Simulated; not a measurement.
# SbH+ (quartet): PBE, BLYP, r2SCAN, B97M-V, PBE0, B3LYP, wB97M-V, B2PLYP over vertical gaps between states, def2-QZVPP

How well do these functionals follow the top wave-function level for SbH+ (quartet) over vertical gaps between states?

Computed with an electronic-structure code, Gaussian basis. Level: def2-QZVPP, all electrons in the functionals, frozen cores in the correlation of double hybrids and RPA.

To be run: PBE, BLYP, r2SCAN, B97M-V, PBE0, B3LYP, wB97M-V, B2PLYP, at charge 1, quartet; charge 1, doublet; charge 1, sextet.

6 further runs of the same task are left out: 6 set aside as unsound or not needed.

**1. What is computed**

The geometry is a PBE0/def2-TZVP stationary point (not a proven minimum). No spin-orbit coupling is included. Elements past krypton take def2 core potentials.

2 atoms, charge 1, spin multiplicity 4.

Atoms are counted from 1 here; the program's logs count them from 0.

Bond lengths: Sb1–H2 1.871 Å.

No dispersion term is added; B97M-V, wB97M-V hold VV10 nonlocal correlation. B3LYP takes the VWN-RPA correlation.

The geometry shown and the zero of energy belong to the point charge 1, quartet. The yardstick, RCCSD(T), and other wave-function levels (R restricted, U unrestricted, valence and pair active spaces) come from earlier runs.

**2. PBE, charge 1, quartet**

The input, in.yaml:

```yaml
crystal:
  periodic: [false, false, false]
  atoms:
    - {symbol: Sb, position_ang: [0.000000, 0.000000, 0.000000]}
    - {symbol: H, position_ang: [0.000000, 0.000000, 1.871000]}
basis:
  gaussian: {orbitals: "def2-QZVPP.json"}
total_charge: 1
magnetization: {spin_polarized: true, initial_magnetization: 3}
hamiltonian: {xc: {name: PBE}}
output: {orbitals: {seedname: orbitals}}
```

On the command line:

```
$ dft run in.yaml --threads 1 --pin off --events-out ev --progress --plain --max-ram 2393MiB
```

Output:

```text
Functional definition: PBE
  name "PBE"
  cite "Perdew, Burke & Ernzerhof, Phys. Rev. Lett. 77, 3865 (1996) doi:10.1103/PhysRevLett.77.3865"
  parent pbe
  parameter kappa = 0.804
  parameter beta = 0.06672455060314922
  exchange = pbe_x(kappa = kappa, mu = beta*pi^2/3)
  correlation = pbe_c(beta = beta)
483 factors; their error is unknown
mean field evaluation 1: about -6541.4421 eV, gradient 1.1e1 eV
mean field evaluation 2: about -6541.4738 eV, gradient 1.4e1 eV
mean field evaluation 4: about -6541.9280 eV, gradient 1.1e0 eV
mean field evaluation 8: about -6541.9307 eV, gradient 5.5e-3 eV
mean field -6541.93066924 eV, -240.4115178146 hartree, gradient 3.2e-5 eV, S^2 3.753096; 0 other end points of the search recorded, 0 dependent functions left out
reference -6541.93071137 eV, -240.4115193630 hartree; 13, 10 occupied and 99, 102 virtual orbitals, 483 factors
Total energy: -6541.93071137 eV, -240.4115193630 hartree
```

It took 1.7 s on 1 thread of Arm Neoverse V1, shared host.

From the report: ⟨S²⟩ of the determinant 3.753 (pure quartet: 3.75).

**3. PBE, charge 1, doublet**

Changes to in.yaml since step 2:

```diff
@@ -8,3 +8,3 @@
 total_charge: 1
-magnetization: {spin_polarized: true, initial_magnetization: 3}
+magnetization: {spin_polarized: true, initial_magnetization: 1}
 hamiltonian: {xc: {name: PBE}}
```

The command is unchanged.

Output:

```text
Functional definition: PBE
  name "PBE"
  cite "Perdew, Burke & Ernzerhof, Phys. Rev. Lett. 77, 3865 (1996) doi:10.1103/PhysRevLett.77.3865"
  parent pbe
  parameter kappa = 0.804
  parameter beta = 0.06672455060314922
  exchange = pbe_x(kappa = kappa, mu = beta*pi^2/3)
  correlation = pbe_c(beta = beta)
483 factors; their error is unknown
mean field evaluation 1: about -6542.7813 eV, gradient 1.2e1 eV
mean field evaluation 2: about -6542.4200 eV, gradient 1.5e1 eV
mean field evaluation 4: about -6543.7185 eV, gradient 7.0e-1 eV
mean field evaluation 8: about -6543.7175 eV, gradient 1.4e-2 eV
mean field evaluation 16: about -6539.4639 eV, gradient 1.1e1 eV
mean field -6543.71751974 eV, -240.4771833595 hartree, gradient 7.8e-6 eV, S^2 0.753001; 1 other end points of the search recorded, 0 dependent functions left out
reference -6543.71755739 eV, -240.4771847429 hartree; 12, 11 occupied and 100, 101 virtual orbitals, 483 factors
Total energy: -6543.71755739 eV, -240.4771847429 hartree
```

It took 2.4 s on 1 thread of Arm Neoverse V1, shared host.

From the report: ⟨S²⟩ of the determinant 0.753 (pure doublet: 0.75).

From charge 1, quartet: -1.787 eV.

**4. PBE, charge 1, sextet**

Changes to in.yaml since step 3:

```diff
@@ -8,3 +8,3 @@
 total_charge: 1
-magnetization: {spin_polarized: true, initial_magnetization: 1}
+magnetization: {spin_polarized: true, initial_magnetization: 5}
 hamiltonian: {xc: {name: PBE}}
```

Same command.

Output:

```text
Functional definition: PBE
  name "PBE"
  cite "Perdew, Burke & Ernzerhof, Phys. Rev. Lett. 77, 3865 (1996) doi:10.1103/PhysRevLett.77.3865"
  parent pbe
  parameter kappa = 0.804
  parameter beta = 0.06672455060314922
  exchange = pbe_x(kappa = kappa, mu = beta*pi^2/3)
  correlation = pbe_c(beta = beta)
483 factors; their error is unknown
mean field evaluation 1: about -6531.4820 eV, gradient 5.5e0 eV
mean field evaluation 2: about -6531.5545 eV, gradient 5.9e0 eV
mean field evaluation 4: about -6531.6460 eV, gradient 2.0e-1 eV
mean field evaluation 8: about -6531.6447 eV, gradient 1.7e-3 eV
mean field -6531.64472929 eV, -240.0335164936 hartree, gradient 6.0e-5 eV, S^2 8.751436; 0 other end points of the search recorded, 0 dependent functions left out
reference -6531.64477069 eV, -240.0335180149 hartree; 14, 9 occupied and 98, 103 virtual orbitals, 483 factors
Total energy: -6531.64477069 eV, -240.0335180149 hartree
```

Wall time 1.7 s (1 thread of Arm Neoverse V1, shared host).

From the report: ⟨S²⟩ of the determinant 8.751 (pure sextet: 8.75).

From charge 1, quartet: +10.286 eV.

**5. BLYP, charge 1, quartet**

Changes to in.yaml since step 4:

```diff
@@ -8,4 +8,3 @@
 total_charge: 1
-magnetization: {spin_polarized: true, initial_magnetization: 5}
-hamiltonian: {xc: {name: PBE}}
-output: {orbitals: {seedname: orbitals}}
+magnetization: {spin_polarized: true, initial_magnetization: 3}
+hamiltonian: {xc: {name: BLYP}}
```

The command is unchanged.

Output:

```text
Functional definition: BLYP
  name "BLYP"
  cite "Becke, Phys. Rev. A 38, 3098 (1988) doi:10.1103/PhysRevA.38.3098"
  cite "Lee, Yang & Parr, Phys. Rev. B 37, 785 (1988) doi:10.1103/PhysRevB.37.785"
  parameter beta = 0.0042
  parameter a = 0.04918
  parameter b = 0.132
  parameter c = 0.2533
  parameter d = 0.349
  exchange = b88_x(beta = beta)
  correlation = lyp_c(a = a, b = b, c = c, d = d)
483 factors; their error is unknown
mean field evaluation 1: about -6540.2890 eV, gradient 1.1e1 eV
mean field evaluation 2: about -6540.3161 eV, gradient 1.4e1 eV
mean field evaluation 4: about -6540.8134 eV, gradient 1.1e0 eV
mean field evaluation 8: about -6540.8165 eV, gradient 4.5e-3 eV
mean field -6540.81650347 eV, -240.3705729778 hartree, gradient 1.8e-5 eV, S^2 3.752498; 0 other end points of the search recorded, 0 dependent functions left out
reference -6540.81674701 eV, -240.3705819277 hartree; 13, 10 occupied and 99, 102 virtual orbitals, 483 factors
Total energy: -6540.81674701 eV, -240.3705819277 hartree
```

It took 1.8 s on 1 thread of Arm Neoverse V1, shared host.

From the report: ⟨S²⟩ of the determinant 3.752 (pure quartet: 3.75).

**6. BLYP, charge 1, doublet**

Changes to in.yaml since step 5:

```diff
@@ -8,3 +8,3 @@
 total_charge: 1
-magnetization: {spin_polarized: true, initial_magnetization: 3}
+magnetization: {spin_polarized: true, initial_magnetization: 1}
 hamiltonian: {xc: {name: BLYP}}
```

The command is unchanged.

Output:

```text
Functional definition: BLYP
  name "BLYP"
  cite "Becke, Phys. Rev. A 38, 3098 (1988) doi:10.1103/PhysRevA.38.3098"
  cite "Lee, Yang & Parr, Phys. Rev. B 37, 785 (1988) doi:10.1103/PhysRevB.37.785"
  parameter beta = 0.0042
  parameter a = 0.04918
  parameter b = 0.132
  parameter c = 0.2533
  parameter d = 0.349
  exchange = b88_x(beta = beta)
  correlation = lyp_c(a = a, b = b, c = c, d = d)
483 factors; their error is unknown
mean field evaluation 1: about -6541.7562 eV, gradient 1.2e1 eV
mean field evaluation 2: about -6541.1788 eV, gradient 1.7e1 eV
mean field evaluation 4: about -6542.7236 eV, gradient 4.1e0 eV
mean field evaluation 8: about -6542.7589 eV, gradient 2.9e0 eV
mean field evaluation 16: about -6542.7952 eV, gradient 2.6e-5 eV
mean field -6542.79518863 eV, -240.4432883164 hartree, gradient 2.6e-5 eV, S^2 0.751973; 1 other end points of the search recorded, 0 dependent functions left out
reference -6542.79543634 eV, -240.4432974194 hartree; 12, 11 occupied and 100, 101 virtual orbitals, 483 factors
Total energy: -6542.79543634 eV, -240.4432974194 hartree
```

Wall time 2.9 s (1 thread of Arm Neoverse V1, shared host).

From the report: ⟨S²⟩ of the determinant 0.752 (pure doublet: 0.75).

From charge 1, quartet: -1.979 eV.

**7. BLYP, charge 1, sextet**

Changes to in.yaml since step 6:

```diff
@@ -8,3 +8,3 @@
 total_charge: 1
-magnetization: {spin_polarized: true, initial_magnetization: 1}
+magnetization: {spin_polarized: true, initial_magnetization: 5}
 hamiltonian: {xc: {name: BLYP}}
```

Same command.

Output:

```text
Functional definition: BLYP
  name "BLYP"
  cite "Becke, Phys. Rev. A 38, 3098 (1988) doi:10.1103/PhysRevA.38.3098"
  cite "Lee, Yang & Parr, Phys. Rev. B 37, 785 (1988) doi:10.1103/PhysRevB.37.785"
  parameter beta = 0.0042
  parameter a = 0.04918
  parameter b = 0.132
  parameter c = 0.2533
  parameter d = 0.349
  exchange = b88_x(beta = beta)
  correlation = lyp_c(a = a, b = b, c = c, d = d)
483 factors; their error is unknown
mean field evaluation 1: about -6529.8539 eV, gradient 5.6e0 eV
mean field evaluation 2: about -6529.9348 eV, gradient 6.0e0 eV
mean field evaluation 4: about -6530.0306 eV, gradient 2.0e-1 eV
mean field evaluation 8: about -6530.0292 eV, gradient 1.8e-3 eV
mean field -6530.02924288 eV, -239.9741484630 hartree, gradient 5.1e-5 eV, S^2 8.750850; 0 other end points of the search recorded, 0 dependent functions left out
reference -6530.02952056 eV, -239.9741586677 hartree; 14, 9 occupied and 98, 103 virtual orbitals, 483 factors
Total energy: -6530.02952056 eV, -239.9741586677 hartree
```

Run time: 2 s. Hardware: 1 thread of Arm Neoverse V1, shared host.

From the report: ⟨S²⟩ of the determinant 8.751 (pure sextet: 8.75).

From charge 1, quartet: +10.787 eV.

**8. r2SCAN, charge 1, quartet**

Changes to in.yaml since step 7:

```diff
@@ -8,3 +8,3 @@
 total_charge: 1
-magnetization: {spin_polarized: true, initial_magnetization: 5}
-hamiltonian: {xc: {name: BLYP}}
+magnetization: {spin_polarized: true, initial_magnetization: 3}
+hamiltonian: {xc: {name: r2SCAN}}
```

Same command.

Output:

```text
Functional definition: r2SCAN
  name "r2SCAN"
  cite "Furness, Kaplan, Ning, Perdew & Sun, J. Phys. Chem. Lett. 11, 8208 (2020) doi:10.1021/acs.jpclett.0c02405"
  cite "Furness, Kaplan, Ning, Perdew & Sun, J. Phys. Chem. Lett. 11, 9248 (2020) doi:10.1021/acs.jpclett.0c03077"
  parent r2scan
  parameter k0 = 0.174
  parameter k1 = 0.065
  parameter a1 = 4.9479
  exchange = r2scan_x(k0 = k0, k1 = k1, a1 = a1)
  correlation = r2scan_c
483 factors; their error is unknown
mean field evaluation 1: about -6544.2575 eV, gradient 1.1e1 eV
mean field evaluation 2: about -6544.4087 eV, gradient 1.2e1 eV
mean field evaluation 4: about -6544.7202 eV, gradient 1.0e0 eV
mean field evaluation 8: about -6544.7238 eV, gradient 3.1e-2 eV
mean field evaluation 16: about -6544.7238 eV, gradient 1.4e-5 eV
mean field -6544.72378841 eV, -240.5141630509 hartree, gradient 1.4e-5 eV, S^2 3.757215; 0 other end points of the search recorded, 0 dependent functions left out
reference -6544.72380285 eV, -240.5141635816 hartree; 13, 10 occupied and 99, 102 virtual orbitals, 483 factors
Total energy: -6544.72380285 eV, -240.5141635816 hartree
```

It took 3.6 s on 1 thread of Arm Neoverse V1, shared host.

From the report: ⟨S²⟩ of the determinant 3.757 (pure quartet: 3.75).

**9. r2SCAN, charge 1, doublet**

Changes to in.yaml since step 8:

```diff
@@ -8,3 +8,3 @@
 total_charge: 1
-magnetization: {spin_polarized: true, initial_magnetization: 3}
+magnetization: {spin_polarized: true, initial_magnetization: 1}
 hamiltonian: {xc: {name: r2SCAN}}
```

Same command.

Output:

```text
Functional definition: r2SCAN
  name "r2SCAN"
  cite "Furness, Kaplan, Ning, Perdew & Sun, J. Phys. Chem. Lett. 11, 8208 (2020) doi:10.1021/acs.jpclett.0c02405"
  cite "Furness, Kaplan, Ning, Perdew & Sun, J. Phys. Chem. Lett. 11, 9248 (2020) doi:10.1021/acs.jpclett.0c03077"
  parent r2scan
  parameter k0 = 0.174
  parameter k1 = 0.065
  parameter a1 = 4.9479
  exchange = r2scan_x(k0 = k0, k1 = k1, a1 = a1)
  correlation = r2scan_c
483 factors; their error is unknown
mean field evaluation 1: about -6545.5837 eV, gradient 1.1e1 eV
mean field evaluation 2: about -6545.5866 eV, gradient 1.2e1 eV
mean field evaluation 4: about -6546.2969 eV, gradient 6.0e-1 eV
mean field evaluation 8: about -6546.2972 eV, gradient 1.7e-2 eV
mean field evaluation 16: about -6546.1200 eV, gradient 5.3e0 eV
mean field -6546.29717080 eV, -240.5719837872 hartree, gradient 3.4e-5 eV, S^2 0.756463; 2 other end points of the search recorded, 0 dependent functions left out
reference -6546.29718417 eV, -240.5719842788 hartree; 12, 11 occupied and 100, 101 virtual orbitals, 483 factors
Total energy: -6546.29718417 eV, -240.5719842788 hartree
```

Wall time 6 s (1 thread of Arm Neoverse V1, shared host).

From the report: ⟨S²⟩ of the determinant 0.756 (pure doublet: 0.75).

From charge 1, quartet: -1.573 eV.

**10. r2SCAN, charge 1, sextet**

Changes to in.yaml since step 9:

```diff
@@ -8,3 +8,3 @@
 total_charge: 1
-magnetization: {spin_polarized: true, initial_magnetization: 1}
+magnetization: {spin_polarized: true, initial_magnetization: 5}
 hamiltonian: {xc: {name: r2SCAN}}
```

Launched as before.

Output:

```text
Functional definition: r2SCAN
  name "r2SCAN"
  cite "Furness, Kaplan, Ning, Perdew & Sun, J. Phys. Chem. Lett. 11, 8208 (2020) doi:10.1021/acs.jpclett.0c02405"
  cite "Furness, Kaplan, Ning, Perdew & Sun, J. Phys. Chem. Lett. 11, 9248 (2020) doi:10.1021/acs.jpclett.0c03077"
  parent r2scan
  parameter k0 = 0.174
  parameter k1 = 0.065
  parameter a1 = 4.9479
  exchange = r2scan_x(k0 = k0, k1 = k1, a1 = a1)
  correlation = r2scan_c
483 factors; their error is unknown
mean field evaluation 1: about -6534.8403 eV, gradient 6.0e0 eV
mean field evaluation 2: about -6534.9101 eV, gradient 5.7e0 eV
mean field evaluation 4: about -6534.9809 eV, gradient 2.2e-1 eV
mean field evaluation 8: about -6534.9809 eV, gradient 1.8e-3 eV
mean field -6534.98087211 eV, -240.1561174811 hartree, gradient 8.2e-6 eV, S^2 8.753179; 0 other end points of the search recorded, 0 dependent functions left out
reference -6534.98088630 eV, -240.1561180024 hartree; 14, 9 occupied and 98, 103 virtual orbitals, 483 factors
Total energy: -6534.98088630 eV, -240.1561180024 hartree
```

Wall time 3.3 s (1 thread of Arm Neoverse V1, shared host).

From the report: ⟨S²⟩ of the determinant 8.753 (pure sextet: 8.75).

From charge 1, quartet: +9.743 eV.

**11. B97M-V, charge 1, quartet**

Changes to in.yaml since step 10:

```diff
@@ -8,3 +8,3 @@
 total_charge: 1
-magnetization: {spin_polarized: true, initial_magnetization: 5}
-hamiltonian: {xc: {name: r2SCAN}}
+magnetization: {spin_polarized: true, initial_magnetization: 3}
+hamiltonian: {xc: {name: B97M-V}}
```

The command is unchanged.

Output (excerpt; [...] marks lines left out):

```text
Functional definition: B97M-V
  name "B97M-V"
  cite "Mardirossian & Head-Gordon, J. Chem. Phys. 142, 074111 (2015) doi:10.1063/1.4907719"
  cite "Becke, J. Chem. Phys. 107, 8554 (1997) doi:10.1063/1.475007"
  cite "Vydrov & Van Voorhis, J. Chem. Phys. 133, 244103 (2010) doi:10.1063/1.3521275"
  # Of w^i u^j: cxij and so on, Table III.
[...]
  gx(w, u) = cx00 + cx01*u + cx02*u^2 + (cx10 + cx11*u)*w
  gss(w, u) = css00 + css02*u^2 + css10*w + (css32*w^3 + css42*w^4)*u^2
  gos(w, u) = cos00 + cos01*u + cos03*u^3 + cos10*w + cos32*w^3*u^2
[...]
      + integral(e_c_pw_mod_opposite_spin*gos(b97_w_opposite, b97_u_opposite)) + vv10(b, c)
483 factors; their error is unknown
[...]
mean field -6541.87442337 eV, -240.4094508172 hartree, gradient 2.1e-5 eV, S^2 3.752831; 0 other end points of the search recorded, 0 dependent functions left out
reference -6541.87448343 eV, -240.4094530244 hartree; 13, 10 occupied and 99, 102 virtual orbitals, 483 factors
Total energy: -6541.87448343 eV, -240.4094530244 hartree
```

Run time: 8 s. Hardware: 1 thread of Arm Neoverse V1, shared host.

From the report: ⟨S²⟩ of the determinant 3.753 (pure quartet: 3.75).

**12. B97M-V, charge 1, doublet**

Changes to in.yaml since step 11:

```diff
@@ -8,3 +8,3 @@
 total_charge: 1
-magnetization: {spin_polarized: true, initial_magnetization: 3}
+magnetization: {spin_polarized: true, initial_magnetization: 1}
 hamiltonian: {xc: {name: B97M-V}}
```

The command is unchanged.

Output (excerpt; [...] marks lines left out):

```text
Functional definition: B97M-V
  name "B97M-V"
  cite "Mardirossian & Head-Gordon, J. Chem. Phys. 142, 074111 (2015) doi:10.1063/1.4907719"
  cite "Becke, J. Chem. Phys. 107, 8554 (1997) doi:10.1063/1.475007"
  cite "Vydrov & Van Voorhis, J. Chem. Phys. 133, 244103 (2010) doi:10.1063/1.3521275"
  # Of w^i u^j: cxij and so on, Table III.
[...]
  gx(w, u) = cx00 + cx01*u + cx02*u^2 + (cx10 + cx11*u)*w
  gss(w, u) = css00 + css02*u^2 + css10*w + (css32*w^3 + css42*w^4)*u^2
  gos(w, u) = cos00 + cos01*u + cos03*u^3 + cos10*w + cos32*w^3*u^2
[...]
      + integral(e_c_pw_mod_opposite_spin*gos(b97_w_opposite, b97_u_opposite)) + vv10(b, c)
483 factors; their error is unknown
[...]
mean field -6543.84965246 eV, -240.4820391474 hartree, gradient 2.8e-5 eV, S^2 0.753642; 1 other end points of the search recorded, 0 dependent functions left out
reference -6543.84970685 eV, -240.4820411459 hartree; 12, 11 occupied and 100, 101 virtual orbitals, 483 factors
Total energy: -6543.84970685 eV, -240.4820411459 hartree
```

Wall time 8.5 s (1 thread of Arm Neoverse V1, shared host).

From the report: ⟨S²⟩ of the determinant 0.754 (pure doublet: 0.75).

From charge 1, quartet: -1.975 eV.

**13. B97M-V, charge 1, sextet**

Changes to in.yaml since step 12:

```diff
@@ -8,3 +8,3 @@
 total_charge: 1
-magnetization: {spin_polarized: true, initial_magnetization: 1}
+magnetization: {spin_polarized: true, initial_magnetization: 5}
 hamiltonian: {xc: {name: B97M-V}}
```

Launched as before.

Output (excerpt; [...] marks lines left out):

```text
Functional definition: B97M-V
  name "B97M-V"
  cite "Mardirossian & Head-Gordon, J. Chem. Phys. 142, 074111 (2015) doi:10.1063/1.4907719"
  cite "Becke, J. Chem. Phys. 107, 8554 (1997) doi:10.1063/1.475007"
  cite "Vydrov & Van Voorhis, J. Chem. Phys. 133, 244103 (2010) doi:10.1063/1.3521275"
  # Of w^i u^j: cxij and so on, Table III.
[...]
  gx(w, u) = cx00 + cx01*u + cx02*u^2 + (cx10 + cx11*u)*w
  gss(w, u) = css00 + css02*u^2 + css10*w + (css32*w^3 + css42*w^4)*u^2
  gos(w, u) = cos00 + cos01*u + cos03*u^3 + cos10*w + cos32*w^3*u^2
[...]
      + integral(e_c_pw_mod_opposite_spin*gos(b97_w_opposite, b97_u_opposite)) + vv10(b, c)
483 factors; their error is unknown
[...]
mean field -6531.54366883 eV, -240.0298025902 hartree, gradient 1.9e-5 eV, S^2 8.751759; 0 other end points of the search recorded, 0 dependent functions left out
reference -6531.54372880 eV, -240.0298047941 hartree; 14, 9 occupied and 98, 103 virtual orbitals, 483 factors
Total energy: -6531.54372880 eV, -240.0298047941 hartree
```

Run time: 6 s. Hardware: 1 thread of Arm Neoverse V1, shared host.

From the report: ⟨S²⟩ of the determinant 8.752 (pure sextet: 8.75).

From charge 1, quartet: +10.331 eV.

**14. PBE0, charge 1, quartet**

Changes to in.yaml since step 13:

```diff
@@ -8,3 +8,4 @@
 total_charge: 1
-magnetization: {spin_polarized: true, initial_magnetization: 5}
-hamiltonian: {xc: {name: B97M-V}}
+magnetization: {spin_polarized: true, initial_magnetization: 3}
+hamiltonian: {xc: {name: PBE0}}
+output: {orbitals: {seedname: orbitals}}
```

Launched as before.

Output:

```text
Functional definition: PBE0
  name "PBE0"
  cite "Adamo & Barone, J. Chem. Phys. 110, 6158 (1999) doi:10.1063/1.478522"
  cite "Perdew, Burke & Ernzerhof, Phys. Rev. Lett. 77, 3865 (1996) doi:10.1103/PhysRevLett.77.3865"
  parent pbe
  parameter a = 0.25
  parameter kappa = 0.804
  parameter beta = 0.06672455060314922
  exchange = (1 - a)*pbe_x(kappa = kappa, mu = beta*pi^2/3) + a*exact_x
  correlation = pbe_c(beta = beta)
512 factors; their error is unknown
mean field evaluation 1: about -6541.9107 eV, gradient 9.4e0 eV
mean field evaluation 2: about -6542.0801 eV, gradient 9.1e0 eV
mean field evaluation 4: about -6542.2571 eV, gradient 7.3e-1 eV
mean field evaluation 8: about -6542.3067 eV, gradient 8.8e-2 eV
mean field evaluation 16: about -6542.3067 eV, gradient 3.2e-5 eV
mean field -6542.30669753 eV, -240.4253365996 hartree, gradient 3.2e-5 eV, S^2 3.755525; 0 other end points of the search recorded, 0 dependent functions left out
reference -6542.30672897 eV, -240.4253377550 hartree; 13, 10 occupied and 99, 102 virtual orbitals, 512 factors
Total energy: -6542.30672897 eV, -240.4253377550 hartree
```

Wall time 2.1 s (1 thread of Arm Neoverse V1, shared host).

From the report: ⟨S²⟩ of the determinant 3.756 (pure quartet: 3.75).

**15. PBE0, charge 1, doublet**

Changes to in.yaml since step 14:

```diff
@@ -8,3 +8,3 @@
 total_charge: 1
-magnetization: {spin_polarized: true, initial_magnetization: 3}
+magnetization: {spin_polarized: true, initial_magnetization: 1}
 hamiltonian: {xc: {name: PBE0}}
```

Launched as before.

Output:

```text
Functional definition: PBE0
  name "PBE0"
  cite "Adamo & Barone, J. Chem. Phys. 110, 6158 (1999) doi:10.1063/1.478522"
  cite "Perdew, Burke & Ernzerhof, Phys. Rev. Lett. 77, 3865 (1996) doi:10.1103/PhysRevLett.77.3865"
  parent pbe
  parameter a = 0.25
  parameter kappa = 0.804
  parameter beta = 0.06672455060314922
  exchange = (1 - a)*pbe_x(kappa = kappa, mu = beta*pi^2/3) + a*exact_x
  correlation = pbe_c(beta = beta)
512 factors; their error is unknown
mean field evaluation 1: about -6543.3958 eV, gradient 9.8e0 eV
mean field evaluation 2: about -6543.6236 eV, gradient 8.9e0 eV
mean field evaluation 4: about -6543.9468 eV, gradient 3.8e-1 eV
mean field evaluation 8: about -6543.9939 eV, gradient 1.8e-2 eV
mean field evaluation 16: about -6543.7693 eV, gradient 1.9e0 eV
mean field -6543.99392223 eV, -240.4873409634 hartree, gradient 1.2e-5 eV, S^2 0.754410; 1 other end points of the search recorded, 0 dependent functions left out
reference -6543.99395020 eV, -240.4873419913 hartree; 12, 11 occupied and 100, 101 virtual orbitals, 512 factors
Total energy: -6543.99395020 eV, -240.4873419913 hartree
```

Run time: 2.2 s. Hardware: 1 thread of Arm Neoverse V1, shared host.

From the report: ⟨S²⟩ of the determinant 0.754 (pure doublet: 0.75).

From charge 1, quartet: -1.687 eV.

(Part 1 of 2 ends here.)
